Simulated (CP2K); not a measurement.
# C9H18 (cyclohexane, 1,3,5-trimethyl-, (1α,3α,5β)-): MNDO

We compute a geometry optimisation of C9H18 (cyclohexane, 1,3,5-trimethyl-, (1α,3α,5β)-). 

Program for the calculation: CP2K 2026.2.

3 further runs of the same task are left out: 2 that didn't finish, 1 set aside as unsound or not needed.

**1. The system as given**

The species is C9H18 (27 atoms), meant as a singlet with charge 0. As SMILES, `C[C@H]1C[C@H](C)C[C@@H](C)C1`. Geometry: relaxed at GFN2-xTB. This is one conformer, not always the lowest. The run starts from this shape.

Some bond lengths: C1–C2 1.527 Å, C2–C3 1.529 Å, C3–C4 1.532 Å, C4–C5 1.528 Å, C4–C6 1.532 Å, C6–C7 1.529 Å, C7–C8 1.527 Å, C2–C9 1.528 Å, C7–C9 1.528 Å, C1–H10 1.088 Å, C1–H11 1.088 Å, C1–H12 1.088 Å, C2–H13 1.095 Å, C3–H14 1.093 Å, C3–H15 1.092 Å, C4–H16 1.098 Å. Some angles: C1–C2–C3 110.5°, C1–C2–C9 110.8°, C3–C2–C9 109.6°, C2–C3–C4 112.9°, C3–C4–C5 112.2°, C3–C4–C6 110.0°, C5–C4–C6 112.1°, C4–C6–C7 112.9°, C6–C7–C8 110.5°, C6–C7–C9 109.7°.

**2. A geometry optimisation at MNDO**

gas.inp reads:

```
&GLOBAL
   PROJECT_NAME gas
   RUN_TYPE GEO_OPT
   PRINT_LEVEL LOW
&END GLOBAL
&MOTION
   &GEO_OPT
      OPTIMIZER BFGS
      MAX_ITER 100
      MAX_FORCE 1.0E-04
      RMS_FORCE 6.7E-05
   &END GEO_OPT
   &PRINT
      &TRAJECTORY
         &EACH
            GEO_OPT 1
         &END EACH
      &END TRAJECTORY
      &FORCES ON
         &EACH
            GEO_OPT 1
         &END EACH
      &END FORCES
      &RESTART OFF
      &END RESTART
      &RESTART_HISTORY OFF
      &END RESTART_HISTORY
   &END PRINT
&END MOTION
&FORCE_EVAL
   METHOD Quickstep
   &DFT
      CHARGE 0
      MULTIPLICITY 1
      &QS
         METHOD MNDO
         EPS_DEFAULT 1.0E-10
         &SE
            &COULOMB
               CUTOFF [angstrom] 50
               RC_RANGE [angstrom] 0
            &END COULOMB
            &EXCHANGE
               CUTOFF [angstrom] 50
               RC_RANGE [angstrom] 0
            &END EXCHANGE
         &END SE
      &END QS
      &POISSON
         PERIODIC NONE
         POISSON_SOLVER ANALYTIC
      &END POISSON
      &SCF
         SCF_GUESS ATOMIC
         EPS_SCF 1.0E-07
         MAX_SCF 80
         &DIAGONALIZATION
            ALGORITHM STANDARD
         &END DIAGONALIZATION
         &MIXING
            METHOD DIRECT_P_MIXING
            ALPHA 0.4
         &END MIXING
      &END SCF
      &PRINT
         &MOMENTS
            PERIODIC F
            REFERENCE COM
            MAX_MOMENT 1
         &END MOMENTS
         &MULLIKEN OFF
         &END MULLIKEN
         &HIRSHFELD OFF
         &END HIRSHFELD
      &END PRINT
   &END DFT
   &SUBSYS
      &CELL
         ABC [angstrom] 15.8 13.7 16
         PERIODIC NONE
      &END CELL
      &COORD
         SCALED T
         C    0.63174335   0.55929635   0.56175562
         C    0.54849146   0.50549416   0.54682875
         C    0.47462690   0.56226642   0.58489875
         C    0.38885918   0.51324380   0.56965438
         C    0.37799715   0.42052774   0.62162188
         C    0.37665665   0.49422774   0.47607625
         C    0.44988133   0.43700657   0.43729812
         C    0.43542690   0.42286788   0.34371875
         C    0.53310538   0.49062044   0.45338750
         H    0.63011297   0.63115255   0.53278875
         H    0.64314968   0.56865693   0.62832500
         H    0.68448133   0.51872336   0.53521375
         H    0.55267816   0.43388613   0.57691750
         H    0.47343386   0.63514672   0.55709500
         H    0.48469968   0.57104891   0.65203000
         H    0.33940095   0.56444599   0.58961500
         H    0.42492690   0.36575109   0.60556375
         H    0.31551867   0.38938467   0.61127438
         H    0.38430032   0.43715547   0.68782188
         H    0.37148513   0.56435036   0.44386688
         H    0.31739209   0.45479781   0.46619250
         H    0.45326677   0.36485328   0.46651125
         H    0.43210411   0.49314380   0.31217812
         H    0.37644525   0.38406058   0.33249125
         H    0.48686614   0.38102409   0.31618188
         H    0.58554399   0.44942409   0.42623125
         H    0.53105158   0.56180803   0.42256500
      &END COORD
   &END SUBSYS
&END FORCE_EVAL
```

Run with:

```console
$ OMP_NUM_THREADS=1 cp2k.psmp -i gas.inp > gas.out 2>&1
```

Q: Predict the results. Wanted: total energy at the end; dipole moment; heat of formation.

Answer, from the run:

At MNDO:

```
               quantity           value
total energy at the end    -51.73632 Eh
          dipole moment          0.02 D
      heat of formation  -37.7 kcal/mol
```

**Reading.** At the final geometry: Some bond lengths: C1–C2 1.543 Å, C2–C3 1.549 Å, C3–C4 1.550 Å, C4–C5 1.542 Å, C4–C6 1.550 Å, C6–C7 1.549 Å, C7–C8 1.543 Å, C2–C9 1.550 Å, C7–C9 1.550 Å, C1–H10 1.109 Å, C1–H11 1.109 Å, C1–H12 1.109 Å, C2–H13 1.120 Å, C3–H14 1.115 Å, C3–H15 1.114 Å, C4–H16 1.122 Å. Some angles: C1–C2–C3 112.0°, C1–C2–C9 112.0°, C3–C2–C9 112.0°, C2–C3–C4 115.3°, C3–C4–C5 113.7°, C3–C4–C6 111.7°, C5–C4–C6 113.7°, C4–C6–C7 115.3°, C6–C7–C8 112.0°, C6–C7–C9 112.0°. The optimisation took 20 steps. The measured heat of formation at 298 K is -50.7 kcal/mol (CRC Handbook of Chemistry and Physics); the method is off by +13.0 kcal/mol.

**Sources of the measured values.**

CRC Handbook of Chemistry and Physics quotes, for the gas at 298.15 K: heat of formation -50.7 kcal/mol.

The CP2K run behind this (27 atoms in its input) took 0.93 s of wall time on one thread of Arm Neoverse V2. The host was shared with other jobs, which can slow a run.
